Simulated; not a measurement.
# C₂H₁₂BNSi₂: one molecule under many settings, part 2 of 2

Gaussian basis; the settings change from run to run. The steps go on from the part before.

**8. revPBE0/6-31++G****

This run has atoms shaken by 0.03 Å, D4 dispersion, relativity set to scalar.

Contents of in.yaml:

```yaml
crystal:
  periodic: [false, false, false]
  atoms:
    - {symbol: B, position_ang: [-1.312081, -1.057237, -1.299957]}
    - {symbol: N, position_ang: [-0.323190, -0.464927, -0.416108]}
    - {symbol: C, position_ang: [1.047144, -0.311009, -0.854281]}
    - {symbol: C, position_ang: [1.850197, -1.470726, -0.530549]}
    - {symbol: Si, position_ang: [-0.770040, 0.082007, 1.215995]}
    - {symbol: Si, position_ang: [-0.875745, 2.426399, 1.278093]}
    - {symbol: H, position_ang: [-1.017285, -1.237540, -2.510049]}
    - {symbol: H, position_ang: [-2.441685, -1.104027, -0.979446]}
    - {symbol: H, position_ang: [1.398024, 0.649561, -0.355917]}
    - {symbol: H, position_ang: [0.977249, -0.057887, -1.946792]}
    - {symbol: H, position_ang: [1.467461, -2.337034, -1.065514]}
    - {symbol: H, position_ang: [2.940503, -1.256358, -0.794436]}
    - {symbol: H, position_ang: [1.855780, -1.655211, 0.593282]}
    - {symbol: H, position_ang: [-2.116677, -0.557895, 1.572759]}
    - {symbol: H, position_ang: [0.248250, -0.413174, 2.142174]}
    - {symbol: H, position_ang: [0.377659, 3.032204, 0.889109]}
    - {symbol: H, position_ang: [-1.128396, 2.832671, 2.679214]}
    - {symbol: H, position_ang: [-2.049511, 2.874372, 0.483049]}
basis:
  gaussian: {orbitals: "6-31++G**"}
hamiltonian: {xc: {name: revPBE0}, dispersion: d4, pseudopotentials: {relativity: scalar}}
```

Started as:

```bash
dft run in.yaml --threads 4 --pin off --events-out ev --progress --plain --max-ram 11315MiB
```

The log of the run:

```text
Functional definition: revPBE0
  name "revPBE0"
  cite "Zhang & Yang, Phys. Rev. Lett. 80, 890 (1998) doi:10.1103/PhysRevLett.80.890"
  cite "Adamo & Barone, J. Chem. Phys. 110, 6158 (1999) doi:10.1063/1.478522"
  cite "Perdew, Burke & Ernzerhof, Phys. Rev. Lett. 77, 3865 (1996) doi:10.1103/PhysRevLett.77.3865"
  parameter a = 0.25
  parameter kappa = 1.245
  parameter beta = 0.06672455060314922
  exchange = (1 - a)*pbe_x(kappa = kappa, mu = beta*pi^2/3) + a*exact_x
  correlation = pbe_c(beta = beta)
2021 factors; their error is unknown
mean field evaluation 1: about -20206.3150 eV, gradient 6.9e1 eV
mean field evaluation 2: about -20184.8329 eV, gradient 1.1e2 eV
mean field evaluation 4: about -20217.6198 eV, gradient 7.4e0 eV
mean field evaluation 8: about -20217.7382 eV, gradient 6.5e-2 eV
mean field evaluation 16: about -20217.7945 eV, gradient 3.5e-5 eV
mean field -20217.79448659 eV, -742.9902432689 hartree, gradient 3.5e-5 eV, S^2 0.000000; 0 other end points of the search recorded, 0 dependent functions left out
reference -20217.79460401 eV, -742.9902475838 hartree; 32, 32 occupied and 162, 162 virtual orbitals, 2021 factors
Total energy: -20218.79369380 eV, -743.0269634567 hartree
Relativity: scalar
```

Wall time 3.6 s (4 threads of Arm Neoverse V2, shared host).

**9. HSE06/cc-pVTZ-DK**

Options: charge +1, multiplicity 2, restricted open-shell orbitals, coordinates scaled by 0.92, D4 dispersion.

Contents of in.yaml:

```yaml
crystal:
  periodic: [false, false, false]
  atoms:
    - {symbol: B, position_ang: [-1.233074, -0.906574, -1.208421]}
    - {symbol: N, position_ang: [-0.360792, -0.419809, -0.401973]}
    - {symbol: C, position_ang: [0.921246, -0.243544, -0.782677]}
    - {symbol: C, position_ang: [1.723148, -1.341118, -0.469824]}
    - {symbol: Si, position_ang: [-0.748373, 0.062610, 1.090128]}
    - {symbol: Si, position_ang: [-0.840256, 2.216030, 1.187874]}
    - {symbol: H, position_ang: [-0.929855, -1.165419, -2.238048]}
    - {symbol: H, position_ang: [-2.268678, -1.052188, -0.861327]}
    - {symbol: H, position_ang: [1.290299, 0.586573, -0.343545]}
    - {symbol: H, position_ang: [0.936524, -0.075961, -1.773588]}
    - {symbol: H, position_ang: [1.392738, -2.161721, -0.946232]}
    - {symbol: H, position_ang: [2.674675, -1.174896, -0.748012]}
    - {symbol: H, position_ang: [1.714367, -1.528175, 0.517495]}
    - {symbol: H, position_ang: [-1.946843, -0.490055, 1.435388]}
    - {symbol: H, position_ang: [0.214547, -0.373851, 1.964246]}
    - {symbol: H, position_ang: [0.340624, 2.766376, 0.763364]}
    - {symbol: H, position_ang: [-1.068032, 2.626243, 2.474634]}
    - {symbol: H, position_ang: [-1.846857, 2.685783, 0.388176]}
basis:
  gaussian: {orbitals: cc-pVTZ-DK}
total_charge: 1
magnetization: {spin_polarized: false, initial_magnetization: 1}
hamiltonian: {xc: {name: HSE06}, dispersion: d4}
output: {forces: true}
```

Same command.

The log of the run:

```text
Functional definition: HSE06
  name "HSE06"
  cite "Heyd, Scuseria & Ernzerhof, J. Chem. Phys. 118, 8207 (2003) doi:10.1063/1.1564060"
  cite "Krukau, Vydrov, Izmaylov & Scuseria, J. Chem. Phys. 125, 224106 (2006) doi:10.1063/1.2404663"
  cite "Heyd & Scuseria, J. Chem. Phys. 120, 7274 (2004) doi:10.1063/1.1668634"
  cite "Ernzerhof & Perdew, J. Chem. Phys. 109, 3313 (1998) doi:10.1063/1.476928"
  cite "Perdew, Burke & Ernzerhof, Phys. Rev. Lett. 77, 3865 (1996) doi:10.1103/PhysRevLett.77.3865"
  parent pbe
  parameter a = 0.25
  parameter omega = 0.11/bohr
  # The whole range is PBE's own exchange, as in plane waves. The composition of these papers is wPBEh.
  exchange = pbe_x - a*pbe_x_sr(omega) + a*exact_x_sr(omega)
  correlation = pbe_c
2029 factors; their error is unknown
152 factors; integrals over basis functions are off by at most 4.3e-7 eV
mean field evaluation 1: about -20182.6849 eV, gradient 9.6e1 eV
mean field evaluation 2: about -20095.8358 eV, gradient 1.9e2 eV
mean field evaluation 4: about -20200.8349 eV, gradient 2.7e1 eV
mean field evaluation 8: about -20203.4144 eV, gradient 4.0e-1 eV
mean field evaluation 16: about -20203.4602 eV, gradient 2.4e-3 eV
mean field evaluation 32: about -20203.2504 eV, gradient 2.5e0 eV
mean field -20203.46019660 eV, -742.4634678278 hartree, gradient 1.7e-5 eV, S^2 0.750000; 5 other end points of the search recorded, 0 dependent functions left out
the calculation of the forces begins
reference -20203.46025130 eV, -742.4634698379 hartree; 32, 31 occupied and 324, 325 virtual orbitals, 2029 factors
Total energy: -20203.81071271 eV, -742.4763490572 hartree
Relativity: scalar
Atom 0 at    -1.233074    -0.906574    -1.208421 Å, force    -4.518431    -2.490094    -4.046645 eV/Å
Atom 1 at    -0.360792    -0.419809    -0.401973 Å, force     2.810835     1.731064     2.581637 eV/Å
Atom 2 at     0.921246    -0.243544    -0.782677 Å, force     0.410924     1.694269    -0.460621 eV/Å
Atom 3 at     1.723148    -1.341118    -0.469824 Å, force     0.684460    -1.219696     0.149127 eV/Å
Atom 4 at    -0.748373     0.062610     1.090128 Å, force    -0.901721    -1.398381     2.369481 eV/Å
Atom 5 at    -0.840256     2.216030     1.187874 Å, force    -0.175815     2.210953    -0.048878 eV/Å
Atom 6 at    -0.929855    -1.165419    -2.238048 Å, force     0.710311    -0.868244    -2.415970 eV/Å
Atom 7 at    -2.268678    -1.052188    -0.861327 Å, force    -2.657544    -0.161279     0.703545 eV/Å
Atom 8 at     1.290299     0.586573    -0.343545 Å, force     1.533352     3.045078     1.568475 eV/Å
Atom 9 at     0.936524    -0.075961    -1.773588 Å, force     0.182315     0.629312    -3.855629 eV/Å
Atom 10 at     1.392738    -2.161721    -0.946232 Å, force    -1.055315    -3.215184    -1.729522 eV/Å
Atom 11 at     2.674675    -1.174896    -0.748012 Å, force     3.467751     0.598865    -1.084348 eV/Å
Atom 12 at     1.714367    -1.528175     0.517495 Å, force     0.016895    -0.757203     3.709317 eV/Å
Atom 13 at    -1.946843    -0.490055     1.435388 Å, force    -2.711709    -0.822474     0.695514 eV/Å
Atom 14 at     0.214547    -0.373851     1.964246 Å, force     2.247843    -0.398182     1.783264 eV/Å
Atom 15 at     0.340624     2.766376     0.763364 Å, force     2.581735     0.638239    -0.956613 eV/Å
Atom 16 at    -1.068032     2.626243     2.474634 Å, force    -0.484435     0.251549     2.777813 eV/Å
Atom 17 at    -1.846857     2.685783     0.388176 Å, force    -2.141451     0.531407    -1.739948 eV/Å
Dipole moment:     0.102597     0.164661     0.145538 e Å
```

It took 31 s on 4 threads of Arm Neoverse V2, shared host; peak memory 2.3 GiB.

Largest force 6.557 eV/Å.

**10. wB97X/aug-pcseg-2**

Contents of in.yaml:

```yaml
crystal:
  periodic: [false, false, false]
  atoms:
    - {symbol: B, position_ang: [-1.340298, -0.985406, -1.313502]}
    - {symbol: N, position_ang: [-0.392165, -0.456314, -0.436928]}
    - {symbol: C, position_ang: [1.001354, -0.264721, -0.850736]}
    - {symbol: C, position_ang: [1.872987, -1.457737, -0.510679]}
    - {symbol: Si, position_ang: [-0.813449, 0.068055, 1.184922]}
    - {symbol: Si, position_ang: [-0.913322, 2.408728, 1.291168]}
    - {symbol: H, position_ang: [-1.010712, -1.266760, -2.432661]}
    - {symbol: H, position_ang: [-2.465955, -1.143683, -0.936225]}
    - {symbol: H, position_ang: [1.402499, 0.637579, -0.373418]}
    - {symbol: H, position_ang: [1.017961, -0.082566, -1.927813]}
    - {symbol: H, position_ang: [1.513845, -2.349697, -1.028513]}
    - {symbol: H, position_ang: [2.907255, -1.277061, -0.813057]}
    - {symbol: H, position_ang: [1.863442, -1.661060, 0.562494]}
    - {symbol: H, position_ang: [-2.116134, -0.532668, 1.560204]}
    - {symbol: H, position_ang: [0.233204, -0.406360, 2.135050]}
    - {symbol: H, position_ang: [0.370243, 3.006931, 0.829744]}
    - {symbol: H, position_ang: [-1.160905, 2.854612, 2.689819]}
    - {symbol: H, position_ang: [-2.007453, 2.919330, 0.421930]}
basis:
  gaussian: {orbitals: aug-pcseg-2}
hamiltonian: {xc: {name: wB97X}}
output: {forces: true}
```

Launched as before.

The log of the run:

```text
Functional definition: wB97X
  name "wB97X"
  cite "Chai & Head-Gordon, J. Chem. Phys. 128, 084106 (2008) doi:10.1063/1.2834918"
  cite "Becke, J. Chem. Phys. 107, 8554 (1997) doi:10.1063/1.475007"
  parameter omega = 0.3/bohr
  parameter cx = 0.157706
  parameter cx1 = 0.726479
  parameter cx2 = 1.04760
  parameter cx3 = -5.70635
  parameter cx4 = 13.2794
  parameter css1 = -4.33879
  parameter css2 = 18.2308
  parameter css3 = -31.7430
  parameter css4 = 17.2901
  parameter cos1 = 2.37031
  parameter cos2 = -11.3995
  parameter cos3 = 6.58405
  parameter cos4 = -3.78132
  # The coefficients of nought are those of the uniform gas.
  exchange = spin_sum(e_x_unif_sr(omega)*poly(b97_u_x, 1 - cx, cx1, cx2, cx3, cx4)) + cx*exact_x_sr(omega)
      + exact_x_lr(omega)
  correlation = spin_sum(e_c_pw_same_spin*poly(b97_u_same, 1, css1, css2, css3, css4))
      + integral(e_c_pw_opposite_spin*poly(b97_u_opposite, 1, cos1, cos2, cos3, cos4))
2206 factors; their error is unknown
1011 factors; integrals over basis functions are off by at most 3.1e-5 eV
mean field evaluation 1: about -20186.3226 eV, gradient 5.7e1 eV
mean field evaluation 2: about -20186.8047 eV, gradient 5.6e1 eV
mean field evaluation 4: about -20193.5189 eV, gradient 2.8e0 eV
mean field evaluation 8: about -20193.5354 eV, gradient 4.2e-2 eV
mean field evaluation 16: about -20193.5428 eV, gradient 4.7e-5 eV
mean field -20193.54280882 eV, -742.0990105491 hartree, gradient 5.2e-5 eV, S^2 0.000000; 0 other end points of the search recorded, 0 dependent functions left out
the calculation of the forces begins
reference -20193.54273394 eV, -742.0990077973 hartree; 32, 32 occupied and 528, 528 virtual orbitals, 2206 factors
Total energy: -20193.54273394 eV, -742.0990077973 hartree
Atom 0 at    -1.340298    -0.985406    -1.313502 Å, force    -0.022590    -0.038519    -0.064704 eV/Å
Atom 1 at    -0.392165    -0.456314    -0.436928 Å, force    -0.086861     0.026422     0.107492 eV/Å
Atom 2 at     1.001354    -0.264721    -0.850736 Å, force     0.037257     0.132630    -0.108204 eV/Å
Atom 3 at     1.872987    -1.457737    -0.510679 Å, force     0.121719    -0.117042     0.018203 eV/Å
Atom 4 at    -0.813449     0.068055     1.184922 Å, force    -0.020075    -0.023306     0.071967 eV/Å
Atom 5 at    -0.913322     2.408728     1.291168 Å, force    -0.012780     0.070800     0.022758 eV/Å
Atom 6 at    -1.010712    -1.266760    -2.432661 Å, force    -0.016286    -0.001160     0.019035 eV/Å
Atom 7 at    -2.465955    -1.143683    -0.936225 Å, force     0.016632    -0.001178    -0.021835 eV/Å
Atom 8 at     1.402499     0.637579    -0.373418 Å, force    -0.010064    -0.047741    -0.038075 eV/Å
Atom 9 at     1.017961    -0.082566    -1.927813 Å, force     0.016673    -0.009159     0.073379 eV/Å
Atom 10 at     1.513845    -2.349697    -1.028513 Å, force     0.018140     0.051455     0.027854 eV/Å
Atom 11 at     2.907255    -1.277061    -0.813057 Å, force    -0.067526    -0.020641     0.021504 eV/Å
Atom 12 at     1.863442    -1.661060     0.562494 Å, force    -0.001409     0.010141    -0.055416 eV/Å
Atom 13 at    -2.116134    -0.532668     1.560204 Å, force     0.065263     0.031943    -0.015122 eV/Å
Atom 14 at     0.233204    -0.406360     2.135050 Å, force    -0.044132     0.018946    -0.047449 eV/Å
Atom 15 at     0.370243     3.006931     0.829744 Å, force    -0.064942    -0.034617     0.021778 eV/Å
Atom 16 at    -1.160905     2.854612     2.689819 Å, force     0.012345    -0.023058    -0.079890 eV/Å
Atom 17 at    -2.007453     2.919330     0.421930 Å, force     0.058638    -0.025919     0.046725 eV/Å
Dipole moment:     0.287297     0.045813     0.073239 e Å
```

Wall time 51 s (4 threads of Arm Neoverse V2, shared host); peak memory 3.1 GiB.

Largest force 0.175 eV/Å, dipole 1.44 D.

**11. All runs side by side**

```
             level  charge  multiplicity  geometry  functions  energy (eV)   time
   PBE0-DH/cc-pVDZ       0             1   relaxed        152   -20178.675  8.5 s
   wB97X-V/cc-pVTZ       0             1    shaken        356   -20190.356   15 s
r2SCANh/def2-TZVPD       0             1   relaxed        342   -20190.046   16 s
   SPW92/def2-SVPD       0             1   relaxed        224   -20110.230  1.8 s
    RPBE/def2-SVPD       0             1   relaxed        224   -20184.536  1.8 s
 PBEsol/def2-mTZVP       0             1    shaken        156   -20127.745  3.2 s
 revPBE0/6-31++G**       0             1    shaken        194   -20218.794  3.6 s
  HSE06/cc-pVTZ-DK       1             2    scaled        356   -20203.811   31 s
 wB97X/aug-pcseg-2       0             1   relaxed        560   -20193.543   51 s
```

**12. Outcome**

The summary covers parts 1 to 2.

| quantity | value |
| --- | --- |
| runs | 9 |
| quickest | SPW92/def2-SVPD, 1.8 s |
| slowest | wB97X/aug-pcseg-2, 51 s |
| spread of total energies, same state and geometry | 83.3 eV |
| dipole, same state and geometry | 1.44 to 1.52 D |

What this shows: Run time spans a factor of 29, from SPW92/def2-SVPD to wB97X/aug-pcseg-2. The jobs differ in tasks and options as well as level. The totals spread over 83 eV; they can't be compared across methods or bases. Some of these runs are scalar-relativistic and others not, which shifts the totals of all-electron atoms past neon by eV; core potentials, where a basis has them, take the core out of the total altogether. At the PBE0-D4/def2-TZVP geometry and in the same state, runs without warnings or point charges leave forces up to 0.55 eV/Å (PBE0-DH/cc-pVDZ), against 7.5 eV/Å where the atoms were moved. At that geometry and state the dipole changes by 5 % between the lowest and highest value.
